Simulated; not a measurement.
**Molecular dynamics of Cu7Sn4Se12**

Input file:

```yaml
accuracy: low
crystal:
  lattice:
    - [8.231612, 0.0, 0.0]
    - [0.0, 12.271458, 0.0]
    - [0.0, 0.0, 5.752812]
  atoms:
    - { symbol: Cu, position: [0.21860277, 0.67240908, 0.53167869] }
    - { symbol: Cu, position: [0.26100099, 0.3252784, 0.46003107] }
    - { symbol: Sn, position: [-0.00110693, 0.4766301, -0.01665525] }
    - { symbol: Se, position: [-0.0255771, 0.66306353, 0.25299363] }
    - { symbol: Se, position: [-0.00420449, 0.33866614, 0.32713262] }
    - { symbol: Se, position: [0.03406971, 0.02148239, 0.2118125] }
    - { symbol: Cu, position: [0.68346285, 0.68495297, 0.50777623] }
    - { symbol: Sn, position: [0.49871472, 0.50041131, -0.0134488] }
    - { symbol: Se, position: [0.43798132, 0.66980466, 0.25396009] }
    - { symbol: Se, position: [0.53172599, 0.33740545, 0.29788669] }
    - { symbol: Se, position: [0.50227919, 0.00070773, 0.2428837] }
    - { symbol: Cu, position: [0.48115413, 0.18743855, 1.02236916] }
    - { symbol: Cu, position: [0.52991964, 0.82400591, 1.03481039] }
    - { symbol: Sn, position: [0.24357722, -0.02607417, 0.51017541] }
    - { symbol: Se, position: [0.26146672, 0.16120499, 0.71715652] }
    - { symbol: Se, position: [0.27259396, 0.8231874, 0.78962993] }
    - { symbol: Se, position: [0.24742358, 0.48170349, 0.68641216] }
    - { symbol: Cu, position: [0.05602846, 0.18972034, 1.02910683] }
    - { symbol: Cu, position: [0.00346017, 0.80259195, 0.91216551] }
    - { symbol: Sn, position: [0.75647525, 0.02585368, 0.52639722] }
    - { symbol: Se, position: [0.7671246, 0.16908583, 0.82399081] }
    - { symbol: Se, position: [0.74735643, 0.83363429, 0.75093632] }
    - { symbol: Se, position: [0.74445051, 0.52139291, 0.6901521] }
basis:
  ecutwfc: 420.0
kpoints:
  mp_grid: { grid: [1, 1, 2] }
hamiltonian:
  xc: pbe
scf:
  occupations: { method: fermi_dirac, width: 0.05 }
  lower_state_search: "off"
md:
  timestep: 3
  n_steps: 100
  ensemble: nve
  temperature: 1440.0
  initial_velocities: maxwell_boltzmann
  seed: 33398
```

Launched with:

```bash
$ dft run input.yaml --threads 2 --pin off --max-ram 5120MiB --backend cpu --events-out ev --progress --plain --runs-dir out
```

It goes on from the last frame of an earlier run, with new velocities.

Output, in part (step lines):

```
md step     0: t =     0.00 fs  T =  1440.0 K  F+E_penalty+E_count = -136103.77226710 eV  E_kin = 4.094957 eV  conserved = -136099.67731034 eV  (13 SCF iters)
md step     1: t =     3.00 fs  T =  1436.7 K  F+E_penalty+E_count = -136103.76312565 eV  E_kin = 4.085693 eV  conserved = -136099.67743269 eV  (11 SCF iters)
md step     2: t =     6.00 fs  T =  1423.8 K  F+E_penalty+E_count = -136103.72655900 eV  E_kin = 4.048983 eV  conserved = -136099.67757626 eV  (11 SCF iters)
md step     3: t =     9.00 fs  T =  1400.8 K  F+E_penalty+E_count = -136103.66132855 eV  E_kin = 3.983593 eV  conserved = -136099.67773596 eV  (11 SCF iters)
md step     4: t =    12.00 fs  T =  1367.4 K  F+E_penalty+E_count = -136103.56630548 eV  E_kin = 3.888419 eV  conserved = -136099.67788694 eV  (12 SCF iters)
md step     5: t =    15.00 fs  T =  1323.2 K  F+E_penalty+E_count = -136103.44086039 eV  E_kin = 3.762879 eV  conserved = -136099.67798094 eV  (6 SCF iters)
md step     6: t =    18.00 fs  T =  1268.6 K  F+E_penalty+E_count = -136103.28559580 eV  E_kin = 3.607649 eV  conserved = -136099.67794682 eV  (5 SCF iters)
md step     7: t =    21.00 fs  T =  1204.6 K  F+E_penalty+E_count = -136103.10338018 eV  E_kin = 3.425677 eV  conserved = -136099.67770341 eV  (5 SCF iters)
[... lines left out ...]
md step   100: t =   300.00 fs  T =   838.9 K  F+E_penalty+E_count = -136102.06101840 eV  E_kin = 2.385462 eV  conserved = -136099.67555644 eV  (10 SCF iters)
```

The steps, from the saved trajectory:

```csv
time (fs),T (K),potential energy less start (eV),conserved less start (meV/atom)
0.0,1440,0.000,0.00
9.0,1401,0.111,-0.02
18.0,1269,0.487,-0.03
27.0,1059,1.085,0.04
36.0,869,1.629,0.16
45.0,832,1.733,0.16
54.0,953,1.387,0.05
63.0,1112,0.932,-0.02
72.0,1217,0.633,-0.01
81.0,1258,0.519,0.03
90.0,1256,0.523,0.03
99.0,1217,0.635,0.02
108.0,1130,0.881,0.04
117.0,1015,1.209,0.07
126.0,910,1.510,0.08
135.0,832,1.731,0.09
144.0,801,1.821,0.12
153.0,841,1.705,0.12
162.0,952,1.388,0.08
171.0,1080,1.023,0.00
180.0,1144,0.842,-0.03
189.0,1106,0.950,0.02
198.0,1008,1.231,0.09
207.0,921,1.479,0.13
216.0,886,1.577,0.11
225.0,893,1.558,0.08
234.0,907,1.517,0.06
243.0,912,1.503,0.06
252.0,903,1.527,0.06
261.0,887,1.576,0.08
270.0,886,1.578,0.09
279.0,906,1.520,0.04
288.0,903,1.527,0.02
297.0,857,1.658,0.06
```

The run went to its last step. The conserved energy stayed within 0.18 meV per atom of its start (net change 0.076 meV per atom), so the integration is sound. A run of 0.3 ps of so small a system gives no equilibrium averages. Limits of this set-up: coarse k mesh, odd electron count without spin, low accuracy level.

Mean squared displacements from the first frame to the last, about the centre of mass: Cu 1.04 Å², Sn 0.20 Å², Se 0.38 Å².

Last frame:

```xyz
23
Lattice="8.2316 0.0000 0.0000 0.0000 12.2715 0.0000 0.0000 0.0000 5.7528" Properties=species:S:1:pos:R:3
Cu 2.934 9.096 2.244
Cu 1.616 3.266 2.294
Sn 0.003 6.162 0.438
Se 0.513 8.492 1.211
Se -0.678 4.150 1.948
Se 0.182 0.049 1.348
Cu 6.292 8.419 3.149
Sn 4.254 5.966 0.031
Se 4.746 8.279 1.258
Se 3.990 3.679 1.791
Se 4.270 0.261 0.983
Cu 4.141 2.333 5.737
Cu 3.922 10.466 5.688
Sn 2.476 -0.379 2.729
Se 1.703 1.783 4.151
Se 1.959 9.845 4.420
Se 2.070 5.474 4.531
Cu -0.863 2.355 6.434
Cu -0.498 10.446 5.591
Sn 6.161 0.132 2.863
Se 6.069 2.242 4.347
Se 5.918 10.324 4.541
Se 6.267 6.279 4.232
```

The run took 19 min on 2 threads of Arm Neoverse V1, with other jobs on the host, peak memory 1.6 GiB.
